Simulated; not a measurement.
# Na4Y3N: what a guessed cell relaxes into, part 2 of 2

Where does this trial cell of Na4Y3N go when cell and atoms are let free?

DFT PBE, scalar-relativistic, plane waves, PAW. Earlier steps stand in the parts before.

## (4) Full relaxation

The end of the coarse run is made exact in the group found at a tolerance of 0.06 Å and reduced to its primitive cell.

Input file input.yaml:

```yaml
crystal:
  lattice:
    - [6.1866822329, 0.0, 0.0]
    - [0.0, 6.1866822329, 0.0]
    - [0.0, 0.0, 6.1866822329]
  atoms:
    - { symbol: Na, position: [0.5, 0.0, 0.0] }
    - { symbol: Na, position: [0.5, 0.5, 0.5] }
    - { symbol: Na, position: [0.0, 0.0, 0.5] }
    - { symbol: Na, position: [0.0, 0.5, 0.0] }
    - { symbol: "Y", position: [0.0, 0.5, 0.5] }
    - { symbol: "Y", position: [0.5, 0.0, 0.5] }
    - { symbol: "Y", position: [0.5, 0.5, 0.0] }
    - { symbol: "N", position: [0.0, 0.0, 0.0] }
basis:
  ecutwfc: 420
kpoints:
  mp_grid: { grid: [6, 6, 6] }
hamiltonian:
  xc: pbe
scf:
  occupations: { method: gaussian, width: 0.1 }
output:
  forces: true
  stress: true
  eigenvalues: true
  write_density: true
  write_potential: true
  elf: true
  volumetric_format: npy
relax:
  adjacent_minimum: "off"
  f_tol: 0.01
  max_steps: 80
  cell: { stress_tol: 0.05 }
```

Launch:

```
dft run input.yaml --threads 1 --pin off --max-ram 2048MiB --backend cpu --events-out ev --progress --plain --runs-dir out
```

Output (excerpt; [...] marks lines left out):

```text
Warning: RAYON_NUM_THREADS=1 ignored (pool sized by the plan → 1); use --threads N
[...]
Pseudopotentials: kind: paw
Pseudopotential: Na, paw, valence charge 9, recommended cutoff 420 eV (normal), Na.paw
Pseudopotential: Y, paw, valence charge 11, recommended cutoff 420 eV (normal), Y.paw
Pseudopotential: N, paw, valence charge 5, recommended cutoff 420 eV (normal), N.paw
Functional definition: PBE
[...]
Crystal: 8 atoms, lattice volume = 236.795 Å³
Basis set: ecut = 420 eV, 4625 PW (Γ), exchange–correlation on 90×90×90 points (8 copies of the dense FFT grid, shifted against one another)
Bands: 45, of which v1, the nominal top of the filled ones, is band 37 counted from 1 (36 counted from 0)
Symmetry: 48 space group operations
Space group: Pm-3m (ITA 221), of the structure as read, at distance tolerance 6.2e-5 Å
k-points: 20 of 216
[...]
        0.000000      -0.011903       0.000000
        0.000000       0.000000      -0.011903
  P = ⅓ Tr σ = -0.0119 GPa (-0.119 kbar)
--- Band table (eV; the first three rows and the last of 20) ---
[...]
--- Relaxed structure (1 steps of the walk, 1 accepted, 1 SCFs on fresh bases) ---
  F+E_penalty+E_count = -17865.53936765 eV   max|allowed force component| = 3.058e-28 eV/Å   (the final SCF, on the basis selected at the relaxed cell)
  cell:  # Å, volume = 236.7955 Å³
    - [6.1866822329, 0.0, 0.0]
    - [0.0, 6.1866822329, 0.0]
    - [0.0, 0.0, 6.1866822329]
  atoms:
    - { symbol: Na, position: [0.5000000000000001, 0.0, 0.0] }
    - { symbol: Na, position: [0.5000000000000001, 0.5000000000000001, 0.5000000000000001] }
    - { symbol: Na, position: [0.0, 0.0, 0.5000000000000001] }
    - { symbol: Na, position: [0.0, 0.5000000000000001, 0.0] }
    - { symbol: Y, position: [0.0, 0.5000000000000001, 0.5000000000000001] }
    - { symbol: Y, position: [0.5000000000000001, 0.0, 0.5000000000000001] }
    - { symbol: Y, position: [0.5000000000000001, 0.5000000000000001, 0.0] }
    - { symbol: N, position: [0.0, 0.0, 0.0] }
```

Run time: 36 s. Hardware: 1 thread of Arm Neoverse V1, shared host; peak memory 0.54 GiB.

Step by step:

```
step  E - E(step 1) (eV/cell)  largest force component (eV/Å)  pressure (GPa)  volume (Å³)
   1                   0.0000                          0.0000           -0.01       236.80
   2                   0.0000                          0.0000           -0.01       236.80
```

Step 1 is the start. Step 2 repeats the geometry before it on a plane-wave basis chosen anew for that cell, so its energy need not be comparable with the rows above.

|  | before | after | change |
| --- | --- | --- | --- |
| a (Å) | 6.187 | 6.187 | 0.0 % |
| b (Å) | 6.187 | 6.187 | 0.0 % |
| c (Å) | 6.187 | 6.187 | 0.0 % |
| volume (Å³/atom) | 29.60 | 29.60 | 0.0 % |
| shortest distance (Å) | 3.093 | 3.093 | 0.0 % |
| space group (0.01 Å) | Pm-3m | Pm-3m | same |

The run keeps the 48 symmetry operations of the start, so it could not have lowered the symmetry.

Density in a lattice plane of the grid's cell (edges 6.19 and 6.19 Å, at 0.000 of the third edge), which holds Na and Y and N.

Values in e/Å³, 12 rows by 12 columns:
```
 1.97  0.88  0.17  0.05  0.06  0.79  4.63  0.79  0.06  0.05  0.17  0.88
 0.27  0.17  0.07  0.04  0.04  0.07  0.11  0.07  0.04  0.04  0.07  0.17
 0.06  0.05  0.04  0.04  0.05  0.06  0.07  0.06  0.05  0.04  0.04  0.05
 0.10  0.06  0.04  0.05  0.08  0.27  0.48  0.27  0.08  0.05  0.04  0.06
 4.54  0.79  0.07  0.06  0.27  1.76  3.08  1.76  0.27  0.06  0.07  0.79
19.81  4.63  0.11  0.07  0.48  3.08  3.35  3.08  0.48  0.07  0.11  4.63
 4.54  0.79  0.07  0.06  0.27  1.76  3.08  1.76  0.27  0.06  0.07  0.79
 0.10  0.06  0.04  0.05  0.08  0.27  0.48  0.27  0.08  0.05  0.04  0.06
 0.06  0.05  0.04  0.04  0.05  0.06  0.07  0.06  0.05  0.04  0.04  0.05
 0.27  0.17  0.07  0.04  0.04  0.07  0.11  0.07  0.04  0.04  0.07  0.17
 1.97  0.88  0.17  0.05  0.06  0.79  4.63  0.79  0.06  0.05  0.17  0.88
 3.48  1.97  0.27  0.06  0.10  4.54 19.81  4.54  0.10  0.06  0.27  1.97
```
Columns run along the first of these edges and rows up along the second, over one cell in 12 and 12 even steps from the bottom left corner. Atoms in the plane (fractional): Na at (0.50, 0.00), Na at (0.00, 0.50), Y at (0.50, 0.50), N at (0.00, 0.00).

ELF in the same plane.

Values, 12 rows by 12 columns:
```
0.77 0.82 0.55 0.18 0.03 0.45 0.58 0.45 0.03 0.18 0.55 0.82
0.67 0.55 0.28 0.19 0.11 0.03 0.04 0.03 0.11 0.19 0.28 0.55
0.18 0.18 0.19 0.23 0.17 0.08 0.07 0.08 0.17 0.23 0.19 0.18
0.06 0.03 0.11 0.17 0.08 0.25 0.43 0.25 0.08 0.17 0.11 0.03
0.61 0.45 0.03 0.08 0.25 0.82 0.83 0.82 0.25 0.08 0.03 0.45
0.19 0.58 0.04 0.07 0.43 0.83 0.44 0.83 0.43 0.07 0.04 0.58
0.61 0.45 0.03 0.08 0.25 0.82 0.83 0.82 0.25 0.08 0.03 0.45
0.06 0.03 0.11 0.17 0.08 0.25 0.43 0.25 0.08 0.17 0.11 0.03
0.18 0.18 0.19 0.23 0.17 0.08 0.07 0.08 0.17 0.23 0.19 0.18
0.67 0.55 0.28 0.19 0.11 0.03 0.04 0.03 0.11 0.19 0.28 0.55
0.77 0.82 0.55 0.18 0.03 0.45 0.58 0.45 0.03 0.18 0.55 0.82
0.06 0.77 0.67 0.18 0.06 0.61 0.19 0.61 0.06 0.18 0.67 0.77
```
Columns run along the first of these edges and rows up along the second, over one cell in 12 and 12 even steps from the bottom left corner. Atoms in the plane (fractional): Na at (0.50, 0.00), Na at (0.00, 0.50), Y at (0.50, 0.50), N at (0.00, 0.00).

Both are smooth fields of the valence electrons: close to the nuclei they are not physical.

The highest ELF values outside the cores: 0.84 in the shell around N, 0.7 Å from N; 0.68 between the atoms, 2.0 Å from Na.

## (5) What came out

This closing draws on all 2 parts. Changes of volume or cell count from the first structure of part 1.

```
                                                              quantity                                                                      value
                                symmetry at the end (tolerance 0.05 Å)                                                space group Pm-3m (No. 221)
                                                     conventional cell  a = 6.187 Å, b = 6.187 Å, c = 6.187 Å, α = 90.00°, β = 90.00°, γ = 90.00°
                                                                volume                                                              29.60 Å³/atom
energy over the elements (uncorrected; H, N, O, F and Cl as molecules)                                                              +1.27 eV/atom
                                                       gap on the mesh                                                               none (metal)
```

**Reading.** The space group Pm-3m (No. 221) is kept, and the volume per atom grows by 79.0 % from the first guess. With a positive formation energy it can't be a ground state. No finished test with a distortion of lower symmetry is shown, so the end may be a saddle point.
